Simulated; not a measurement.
# SnSe2: a stacking-fault curve, part 2 of 3

Aim: for SnSe2, slide the crystal rigidly across a (1 0 0) plane.

DFT PBE+D3(BJ), scalar-relativistic, plane waves, PAW. The steps go on from the part before.

### 8 At f = 0.833

The COD entry's cell or inner coordinates are ideal or old and differ from later refinements, so a difference from it is no clean test against experiment.

input.yaml reads:

```yaml
crystal:
  lattice:
    - [1.9054993908, -3.3004217586, 0.0]
    - [0.0, 0.0, -6.137]
    - [13.020848987, 3.8506020659, 5.1139621]
  atoms:
    - { symbol: Sn, position: [-0.7291375, 0.7291375, 0.875] }
    - { symbol: Sn, position: [0.3958375, 0.1041625, 0.125] }
    - { symbol: Sn, position: [-0.3124875, 0.3124875, 0.375] }
    - { symbol: Sn, position: [-0.0208125, 0.5208125, 0.625] }
    - { symbol: Se, position: [-0.2985791666, 1.5485791666, 0.9583333333] }
    - { symbol: Se, position: [-0.1736041666, 0.9236041666, 0.2083333333] }
    - { symbol: Se, position: [0.1180708334, 1.1319291666, 0.4583333333] }
    - { symbol: Se, position: [-0.5902541666, 1.3402541666, 0.7083333333] }
    - { symbol: Se, position: [-0.0347208334, 0.2847208334, 0.0416666667] }
    - { symbol: Se, position: [0.2569541666, 0.4930458334, 0.2916666667] }
    - { symbol: Se, position: [-0.4513708334, 0.7013708334, 0.5416666667] }
    - { symbol: Se, position: [-0.1596958334, 0.9096958334, 0.7916666667] }
basis:
  ecutwfc: 420
kpoints:
  mp_grid: { grid: [7, 5, 2] }
hamiltonian:
  xc: pbe
  dispersion: d3bj
scf:
  occupations: { method: gaussian, width: 0.05 }
output:
  forces: true
  stress: true
  eigenvalues: true
```

Run with:

```console
$ dft run input.yaml --threads 2 --pin off --max-ram 5120MiB --backend cpu --events-out ev --progress --plain --runs-dir out
```

What it wrote (excerpt; [...] marks lines left out):

```text
Warning: RAYON_NUM_THREADS=2 ignored (pool sized by the plan → 2); use --threads N
[...]
Pseudopotentials: kind: paw
Pseudopotential: Sn, paw, valence charge 14, recommended cutoff 420 eV (normal), Sn.paw
Pseudopotential: Se, paw, valence charge 16, recommended cutoff 420 eV (normal), Se.paw
Functional definition: PBE
[...]
Crystal: 12 atoms, lattice volume = 308.762 Å³
[...]
  atom   5  Se    -0.00917592     0.85257544    -0.54129657
  atom   6  Se    -0.23523860     0.07973233     0.77623122
  atom   7  Se    -0.04000111    -0.03273483     0.74581154
  atom   8  Se    -0.01912687     0.00680232     0.57720384
[...]
--- Stress (GPa, compression-positive) ---
        2.763889      -0.398728       0.235629
       -0.398727       2.249725       0.684077
        0.235629       0.684077       2.403702
  P = ⅓ Tr σ = 2.4724 GPa (24.724 kbar)
--- Band table (eV; the first three rows and the last of 36) ---
[...]
```

Wall time 39 s (2 threads of Arm Neoverse V1, shared host); peak memory 1.2 GiB.

### 9 Variant: mp_grid.grid [2, 2, 1], mixing.algorithm anderson, mixing.beta 0.9

Edit input.yaml of step 8 so:

```diff
@@ -21,3 +21,3 @@
 kpoints:
-  mp_grid: { grid: [7, 5, 2] }
+  mp_grid: { grid: [2, 2, 1] }
 hamiltonian:
@@ -27,5 +27,6 @@
   occupations: { method: gaussian, width: 0.05 }
+  mixing: { algorithm: anderson, beta: 0.9 }
 output:
   forces: true
+  eigenvalues: true
   stress: true
-  eigenvalues: true
```

Run with:

```console
$ dft run input.yaml --threads 2 --pin off --max-ram 5120MiB --backend cpu --events-out ev --progress --plain --runs-dir out
```

What it wrote (excerpt; [...] marks lines left out):

```text
Warning: RAYON_NUM_THREADS=2 ignored (pool sized by the plan → 2); use --threads N
[...]
[... 4 set-up lines as earlier in the session ...]
[...]
Crystal: 12 atoms, lattice volume = 308.762 Å³
[...]
  atom   4  Sn    -0.10496696    -0.03269834     0.12449081
  atom   5  Se     0.29411837     0.99186712     0.07694656
  atom   6  Se    -0.11368949     0.18107388     0.68813315
  atom   7  Se     0.18914637     0.07401008     0.76591562
  atom   8  Se     0.17722407     0.08988280     0.65995957
[...]
--- Stress (GPa, compression-positive) ---
        3.829146      -3.912938       0.531351
       -3.912938       7.302560       1.010253
        0.531350       1.010253       0.294455
  P = ⅓ Tr σ = 3.8087 GPa (38.087 kbar)
--- Band table (eV) ---
[...]
```

Wall time 5.2 s (2 threads of Arm Neoverse V1, shared host); peak memory 0.71 GiB.

| run | ending | energy change | pressure (GPa) | gap (eV) | force (eV/Å) | cycles | time |
| --- | --- | --- | --- | --- | --- | --- | --- |
| step 8 | converged | 0 | 2.5 | 0.22 | 1.01 | 8 | 39 s |
| variant | converged | +163.6 meV/atom | 3.8 | 0.43 | 1.04 | 9 | 5.2 s |

Changing the k-point mesh and mixing moves the energy by +163.6 meV/atom, and the pressure goes from 2.5 to 3.8 GPa, the gap on the mesh goes from 0.22 to 0.43 eV and the largest force goes from 1.01 to 1.04 eV/Å. Mixing only sets the path, so the shift comes from the other change. Sampling errors of the energy have no fixed sign. The other settings changed steer the path, not the converged energy, so the shift is the mesh's. A gap read on a mesh depends on which points the mesh holds, and a coarse mesh shifts the density too. Cost: 9 SCF cycles against 8, 5.2 s against 39 s. The variant is not converged in its settings.

### 10 Point f = 0.083

input.yaml reads:

```yaml
crystal:
  lattice:
    - [1.9054993908, -3.3004217586, 0.0]
    - [0.0, 0.0, -6.137]
    - [11.5917244439, 6.3259183848, 0.5112121]
  atoms:
    - { symbol: Sn, position: [-0.0728875, 0.0728875, 0.875] }
    - { symbol: Sn, position: [0.4895875, 0.0104125, 0.125] }
    - { symbol: Sn, position: [-0.0312375, 0.0312375, 0.375] }
    - { symbol: Sn, position: [0.4479375, 0.0520625, 0.625] }
    - { symbol: Se, position: [0.4201708333, 0.8298291667, 0.9583333333] }
    - { symbol: Se, position: [-0.0173541667, 0.7673541667, 0.2083333333] }
    - { symbol: Se, position: [0.4618208333, 0.7881791667, 0.4583333333] }
    - { symbol: Se, position: [-0.0590041667, 0.8090041667, 0.7083333333] }
    - { symbol: Se, position: [-0.0034708333, 0.2534708333, 0.0416666667] }
    - { symbol: Se, position: [0.4757041667, 0.2742958333, 0.2916666667] }
    - { symbol: Se, position: [-0.0451208333, 0.2951208333, 0.5416666667] }
    - { symbol: Se, position: [0.4340541667, 0.3159458333, 0.7916666667] }
basis:
  ecutwfc: 420
kpoints:
  mp_grid: { grid: [7, 5, 2] }
hamiltonian:
  xc: pbe
  dispersion: d3bj
scf:
  occupations: { method: gaussian, width: 0.05 }
output:
  forces: true
  stress: true
  eigenvalues: true
```

Run with:

```console
$ dft run input.yaml --threads 2 --pin off --max-ram 5120MiB --backend cpu --events-out ev --progress --plain --runs-dir out
```

What it wrote (excerpt; [...] marks lines left out):

```text
Warning: RAYON_NUM_THREADS=2 ignored (pool sized by the plan → 2); use --threads N
[...]
[... 4 set-up lines as earlier in the session ...]
[...]
Crystal: 12 atoms, lattice volume = 308.762 Å³
[...]
  atom   5  Se    -1.54710295    -1.45801782     2.92103854
  atom   6  Se    -0.03318860     0.04976630     0.71196880
  atom   7  Se     0.04147914     0.01342713     0.74444054
  atom   8  Se     0.08699180    -0.00923910     0.78840563
[...]
--- Stress (GPa, compression-positive) ---
        4.855557       0.970577      -1.533887
        0.970577       4.518730      -1.624051
       -1.533887      -1.624051       6.316335
  P = ⅓ Tr σ = 5.2302 GPa (52.302 kbar)
--- Band table (eV; the first three rows and the last of 36) ---
[...]
```

Wall time 36 s (2 threads of Arm Neoverse V1, shared host); peak memory 1.2 GiB.

### 11 Changing settings: chi_scale 0.0, mixing.algorithm broyden, mixing.beta 0.1

Edit input.yaml of step 10 so:

```diff
@@ -27,5 +27,7 @@
   occupations: { method: gaussian, width: 0.05 }
+  initial_density: { chi_scale: 0.0 }
+  mixing: { algorithm: broyden, beta: 0.1 }
 output:
   forces: true
+  eigenvalues: true
   stress: true
-  eigenvalues: true
```

Run with:

```console
$ dft run input.yaml --threads 2 --pin off --max-ram 5120MiB --backend cpu --events-out ev --progress --plain --runs-dir out
```

What it wrote:

```text
Warning: RAYON_NUM_THREADS=2 ignored (pool sized by the plan → 2); use --threads N
Engine: dft, aarch64-unknown-linux-gnu
[... 4 set-up lines as earlier in the session ...]
  parameter kappa = 0.804
  parameter beta = 0.06672455060314922
  exchange = pbe_x(kappa = kappa, mu = beta*pi^2/3)
  correlation = pbe_c(beta = beta)
Crystal: 12 atoms, lattice volume = 308.762 Å³
Basis set: ecut = 420 eV, 6041 PW (Γ), exchange–correlation on 54×90×180 points (8 copies of the dense FFT grid, shifted against one another)
Bands: 111, of which v1, the nominal top of the filled ones, is band 92 counted from 1 (91 counted from 0)
[... 2 set-up lines as earlier in the session ...]
k-points: 36 of 70
Non-local potential: Sn, projectors of the file, l = 0: 2, l = 1: 2, l = 2: 2, l = 3: 2
Non-local potential: Se, projectors of the file, l = 0: 2, l = 1: 2, l = 2: 3, l = 3: 1
PAW form: soft (Blöchl's): semilocal exchange-correlation on the pseudo side does not see the compensation charge
PAW one-centre angular grid: Sn, 590 points (default); XC on 64 Gauss nodes
PAW one-centre angular grid: Se, 590 points (default); XC on 64 Gauss nodes
Initial density: superposition of atomic densities (chi_scale 0, normalization cell)
Initial wavefunctions: pseudopotential atomic-orbital guess
Functional: x = pbe(κ = 0.804, μ = 0.2195149727645171), c = pbe(β = 0.06672455060314922)
SCF iter   1: F=—  HF=-67857.599651 eV  |F-HF|=—  |Δ(HF+E_count)|=         —  Δρ=3.31e-2  dr2=4.35e0  ethr=3.10e-3  ⟨swp⟩=6.0  Hψ=15559  notcnv=0  defer=69
preconditioner: auto → Resta (q_TF=auto, 2.503 Å⁻¹)  ε∞=2.8  [insulator: Δε(μ)=0.844 eV  Ē_g=15.905 eV  σ=0.050 eV  W_gap=1.00  n_scr=84 (ndim 8)  ℏωp=21.6 eV  f_vac=0.062  D(μ)=0.00/eV (n_scr^D=0)  ε∞_Penn≈2.8]
SCF iter   2: F=—  HF=-67857.275875 eV  |F-HF|=—  |Δ(HF+E_count)|=   3.24e-1  Δρ=2.97e-2  dr2=3.33e0  ethr=2.37e-3  ⟨swp⟩=1.0  Hψ=4608  notcnv=0  defer=186  κ⁻¹=1.0e0(r=1)
SCF iter   3: F=—  HF=-67856.500939 eV  |F-HF|=—  |Δ(HF+E_count)|=   7.75e-1  Δρ=1.11e-2  dr2=3.35e-1  ethr=1.81e-3  ⟨swp⟩=3.0  Hψ=4877  notcnv=0  defer=67  κ⁻¹=8.1e-5(r=2)
automatic band count: iteration 3 solves 106 bands in place of 111: the levels show a gap, and the empty bands left out lie too high to hold charge; the band table lists the bands solved (type scf.n_extra_bands for more)
SCF iter   4: F=—  HF=-67856.466691 eV  |F-HF|=—  |Δ(HF+E_count)|=   3.42e-2  Δρ=8.08e-3  dr2=1.81e-1  ethr=1.82e-4  ⟨swp⟩=2.7  Hψ=6851  notcnv=0  defer=349  κ⁻¹=5.4e-5(r=3)
SCF iter   5: F=—  HF=-67856.453384 eV  |F-HF|=—  |Δ(HF+E_count)|=   1.33e-2  Δρ=3.26e-3  dr2=4.12e-2  ethr=9.82e-5  ⟨swp⟩=2.0  Hψ=4590  notcnv=0  defer=349  κ⁻¹=3.4e-5(r=4)
SCF iter   6: F=—  HF=-67856.457627 eV  |F-HF|=—  |Δ(HF+E_count)|=   4.24e-3  Δρ=1.73e-3  dr2=1.04e-2  ethr=2.24e-5  ⟨swp⟩=2.0  Hψ=4764  notcnv=0  defer=349  κ⁻¹=1.2e-5(r=5)
SCF iter   7: F=—  HF=-67856.458014 eV  |F-HF|=—  |Δ(HF+E_count)|=   3.87e-4  Δρ=1.29e-3  dr2=7.46e-3  ethr=5.65e-6  ⟨swp⟩=1.4  Hψ=3508  notcnv=0  defer=349  κ⁻¹=9.0e-6(r=6)
SCF iter   8: F=—  HF=-67856.458626 eV  |F-HF|=—  |Δ(HF+E_count)|=   6.12e-4  Δρ=4.50e-4  dr2=5.18e-4  ethr=4.05e-6  ⟨swp⟩=2.0  Hψ=6487  notcnv=0  defer=349  κ⁻¹=2.1e-7(r=7)
SCF iter   9: F=—  HF=-67856.458455 eV  |F-HF|=—  |Δ(HF+E_count)|=   1.71e-4  Δρ=2.64e-4  dr2=2.68e-4  ethr=2.81e-7  ⟨swp⟩=2.7  Hψ=7002  notcnv=0  defer=349  κ⁻¹=8.3e-8(r=8)
SCF iter  10: F=—  HF=-67856.458630 eV  |F-HF|=—  |Δ(HF+E_count)|=   1.75e-4  Δρ=1.62e-4  dr2=1.25e-4  ethr=1.46e-7  ⟨swp⟩=2.0  Hψ=6779  notcnv=0  defer=349  κ⁻¹=5.7e-8(r=8)
SCF iter  11: F=—  HF=-67856.458566 eV  |F-HF|=—  |Δ(HF+E_count)|=   6.34e-5  Δρ=5.39e-5  dr2=1.89e-5  ethr=6.82e-8  ⟨swp⟩=2.0  Hψ=6912  notcnv=0  defer=349  κ⁻¹=1.5e-7(r=8)
SCF iter  12: F=—  HF=-67856.458462 eV  |F-HF|=—  |Δ(HF+E_count)|=   1.04e-4  Δρ=2.95e-5  dr2=2.08e-6  ethr=1.03e-8  ⟨swp⟩=2.0  Hψ=6980  notcnv=0  defer=349  κ⁻¹=9.0e-8(r=8)
SCF iter  13: F=—  HF=-67856.458464 eV  |F-HF|=—  |Δ(HF+E_count)|=   2.12e-6  Δρ=1.22e-5  dr2=5.66e-7  ethr=1.13e-9  ⟨swp⟩=2.0  Hψ=5699  notcnv=0  defer=349  κ⁻¹=5.1e-8(r=8)
SCF iter  14: F=—  HF=-67856.458464 eV  |F-HF|=—  |Δ(HF+E_count)|=   1.38e-8  Δρ=8.35e-6  dr2=1.78e-7  ethr=3.08e-10  ⟨swp⟩=2.1  Hψ=6306  notcnv=0  defer=349  κ⁻¹=3.6e-7(r=8)
SCF iter  15: F=-67856.458465 eV  HF=-67856.458465 eV  |F-HF|=3.27e-8  |Δ(HF+E_count)|=   5.02e-7  Δρ=3.35e-6  dr2=3.52e-8  ethr=5.43e-11  ⟨swp⟩=10.3  Hψ=18464  notcnv=0
SCF 1 converged in 15 iterations: F = -67856.458465 eV  dr2 = 3.52e-8
SCF converged after 15 iterations
Stability not checked: this state was not tested for a lower state beside it, because the mixer in use, unlike msr1, does not test its closes by its own steps (another_mixer; see scf.mixing.algorithm and scf.lower_state_search)
Free energy (F): -67856.458465 eV
Harris-Foulkes:  -67856.458465 eV  (|F-HF|=3.27e-8)
Internal energy: -67856.458464 eV  (E = F + TS)
E sigma→0 (E₀):  -67856.458464 eV
Entropy (-TS):   -0.000001 eV (-0.000 meV/atom)
Fermi energy:    8.682531 eV
--- Per-component energies (eV) ---
  E_band       = -3436.381587
  E_kinetic    = 1711.718974
  E_local      = -24794.271534  (includes V_loc(G=0)·N_el)
  E_nonlocal   = -4890.341048
  E_hartree    = 12703.343028
  E_xc         = -2363.962976
  E_vxc        = -1171.584809  (∫ρ·V_xc dr)
  E_paw        = -31854.909417  (= ΣΔE_a)
  E_vpaw       = 301.419473  (= ΣTr[D̂ρ^β])
  E_aug_tail   = -0.004886  (compensation charges beyond the density's cutoff)
  E_ewald      = -18363.705814
  E_disp       = -4.324791  (pairwise vdW)
  E_smearing   = -0.000001  (= −TS)
  E_closure    = 0.000000  (closes the sum)
  Σ components = -67856.458465   (vs F -67856.458465, Δ=0.00e0)
--- Forces (eV/Å), atoms counted from 1 ---
  atom   1  Sn    -1.29454568    -0.45627018     0.59578489
  atom   2  Sn     1.29454568     0.45627018    -0.59578489
  atom   3  Sn    -0.01744147    -0.00600946     0.04916368
  atom   4  Sn     0.01744147     0.00600946    -0.04916368
  atom   5  Se    -1.54707793    -1.45800796     2.92099844
  atom   6  Se    -0.03318936     0.04976946     0.71195184
  atom   7  Se     0.04148167     0.01342796     0.74440969
  atom   8  Se     0.08698192    -0.00924535     0.78834589
  atom   9  Se     1.54707793     1.45800796    -2.92099844
  atom  10  Se    -0.08698192     0.00924535    -0.78834589
  atom  11  Se    -0.04148167    -0.01342796    -0.74440969
  atom  12  Se     0.03318936    -0.04976946    -0.71195184
  max |Σ_I F_I| component: 2.22e-16 eV/Å
--- Stress (GPa, compression-positive) ---
        4.855389       0.970556      -1.533886
        0.970556       4.518601      -1.624037
       -1.533886      -1.624038       6.316365
  P = ⅓ Tr σ = 5.2301 GPa (52.301 kbar)
--- Band table (eV; the first three rows and the last of 36) ---
  k-point 0: bands = ["-38.7799", "-38.7799", "-38.7787", "-38.7787", "-38.7459", "-38.7459", "-38.7375", "-38.7375", "-38.7371", "-38.7370", "-38.7364", "-38.7364", "-38.7260", "-38.7260", "-38.7144", "-38.7144", "-38.7143", "-38.7143", "-38.7047", "-38.7046", "-38.7027", "-38.7021", "-38.6903", "-38.6902", "-38.6822", "-38.6822", "-38.6755", "-38.6755", "-38.6647", "-38.6647", "-38.5519", "-38.5519", "-38.5399", "-38.5397", "-38.4883", "-38.4882", "-38.4324", "-38.4313", "-38.4235", "-38.4223", "-13.2941", "-13.2533", "-13.2386", "-13.2091", "-13.1988", "-13.1847", "-13.1838", "-13.1756", "-13.1695", "-13.1647", "-13.1593", "-13.1587", "-13.1492", "-13.1459", "-13.1451", "-13.1433", "-13.1388", "-13.1363", "-13.1265", "-13.1173", "-6.0793", "-5.5040", "-5.3117", "-4.3510", "-4.1454", "-3.8258", "-3.7915", "-3.5189", "0.5403", "1.6821", "1.9147", "2.3779", "3.6213", "4.3616", "4.3889", "5.1779", "5.3392", "5.6637", "5.6689", "5.9914", "6.1072", "6.9941", "7.0933", "7.4553", "7.5656", "7.6887", "7.7626", "7.8375", "7.8762", "7.9225", "8.0159", "8.5423", "9.1667", "9.3021", "10.0837", "10.4411", "10.9488", "11.8619", "11.8954", "12.4030", "12.5286", "13.0208", "13.3375", "13.4868", "13.5933", "13.8470"]
  k-point 1: bands = ["-38.7799", "-38.7799", "-38.7787", "-38.7787", "-38.7459", "-38.7459", "-38.7375", "-38.7375", "-38.7371", "-38.7370", "-38.7364", "-38.7364", "-38.7260", "-38.7260", "-38.7144", "-38.7144", "-38.7143", "-38.7143", "-38.7047", "-38.7046", "-38.7027", "-38.7021", "-38.6903", "-38.6902", "-38.6822", "-38.6822", "-38.6755", "-38.6755", "-38.6647", "-38.6647", "-38.5519", "-38.5519", "-38.5399", "-38.5397", "-38.4883", "-38.4882", "-38.4324", "-38.4313", "-38.4235", "-38.4223", "-13.2924", "-13.2606", "-13.2315", "-13.2102", "-13.1953", "-13.1914", "-13.1816", "-13.1753", "-13.1686", "-13.1636", "-13.1617", "-13.1589", "-13.1499", "-13.1482", "-13.1458", "-13.1438", "-13.1351", "-13.1304", "-13.1281", "-13.1202", "-6.0135", "-5.7666", "-4.8660", "-4.6739", "-4.0636", "-4.0103", "-3.6592", "-3.4758", "0.7659", "1.2734", "1.9743", "2.3932", "3.8426", "3.8751", "5.0810", "5.0909", "5.4534", "5.5592", "5.6690", "5.8897", "6.7033", "6.7765", "6.8919", "6.9688", "7.2864", "7.5277", "7.8084", "7.8405", "7.8927", "7.9233", "8.0560", "8.5389", "9.4271", "9.6457", "10.2388", "10.2670", "11.5436", "11.7198", "11.9675", "12.3169", "12.5962", "12.6754", "12.9674", "13.0384", "13.5324", "13.6991"]
  k-point 2: bands = ["-38.7799", "-38.7799", "-38.7787", "-38.7787", "-38.7459", "-38.7459", "-38.7375", "-38.7375", "-38.7371", "-38.7370", "-38.7364", "-38.7364", "-38.7260", "-38.7260", "-38.7144", "-38.7144", "-38.7143", "-38.7143", "-38.7047", "-38.7046", "-38.7026", "-38.7021", "-38.6903", "-38.6902", "-38.6822", "-38.6822", "-38.6755", "-38.6755", "-38.6647", "-38.6647", "-38.5519", "-38.5519", "-38.5399", "-38.5397", "-38.4883", "-38.4882", "-38.4324", "-38.4314", "-38.4235", "-38.4223", "-13.2942", "-13.2534", "-13.2387", "-13.2091", "-13.1988", "-13.1847", "-13.1838", "-13.1756", "-13.1695", "-13.1647", "-13.1593", "-13.1587", "-13.1492", "-13.1459", "-13.1451", "-13.1433", "-13.1388", "-13.1363", "-13.1265", "-13.1173", "-6.0398", "-5.4631", "-5.2620", "-4.3306", "-4.2480", "-3.9179", "-3.8547", "-3.5329", "0.5047", "1.7341", "2.0694", "2.5503", "3.4539", "4.2590", "4.7471", "5.3639", "5.4083", "5.6842", "5.7255", "6.0256", "6.1585", "7.0470", "7.1955", "7.2528", "7.3901", "7.5025", "7.6056", "7.6622", "7.7474", "7.7929", "7.8661", "8.3575", "9.0653", "9.7983", "9.8548", "10.4526", "10.9563", "11.9832", "12.0796", "12.4222", "12.5450", "12.9138", "13.3533", "13.5798", "13.7022", "13.9098"]
  k-point 35: bands = ["-38.7796", "-38.7796", "-38.7788", "-38.7788", "-38.7459", "-38.7459", "-38.7372", "-38.7372", "-38.7371", "-38.7371", "-38.7366", "-38.7366", "-38.7258", "-38.7258", "-38.7144", "-38.7144", "-38.7140", "-38.7140", "-38.7047", "-38.7046", "-38.7026", "-38.7024", "-38.6901", "-38.6901", "-38.6822", "-38.6822", "-38.6756", "-38.6756", "-38.6646", "-38.6646", "-38.5518", "-38.5517", "-38.5399", "-38.5397", "-38.4884", "-38.4881", "-38.4321", "-38.4317", "-38.4234", "-38.4220", "-13.2723", "-13.2676", "-13.2490", "-13.2466", "-13.2131", "-13.2051", "-13.1897", "-13.1828", "-13.1693", "-13.1651", "-13.1632", "-13.1592", "-13.1372", "-13.1327", "-13.1311", "-13.1279", "-13.1272", "-13.1253", "-13.1214", "-13.1159", "-4.7647", "-4.5610", "-4.1943", "-4.0622", "-3.7776", "-3.7557", "-3.7096", "-3.7016", "0.6671", "0.7855", "1.0622", "1.3515", "3.4909", "3.6086", "3.6278", "3.8543", "4.3988", "4.5987", "5.0348", "5.1046", "5.3414", "5.4288", "5.6799", "5.7645", "6.7583", "6.8922", "6.9958", "7.1497", "7.3219", "7.5124", "7.6794", "7.9066", "9.4414", "9.5379", "9.6333", "10.0531", "12.2489", "12.5342", "12.8428", "13.1633", "13.4506", "13.5761", "13.6603", "13.7271", "13.8920", "14.3360"]
```

It took 60 s on 2 threads of Arm Neoverse V1, shared host; peak memory 1.2 GiB.

| run | ending | energy change | pressure (GPa) | gap (eV) | force (eV/Å) | cycles | time |
| --- | --- | --- | --- | --- | --- | --- | --- |
| step 10 | converged | 0 | 5.2 | 0.28 | 3.61 | 8 | 36 s |
| variant | converged | 0.0 meV/atom | 5.2 | 0.28 | 3.61 | 15 | 60 s |

With the changed start and mixing the energy agrees within 0.5 meV/atom. Cost: 15 SCF cycles against 8, 60 s against 36 s.

(Continued in part 3 of 3.)
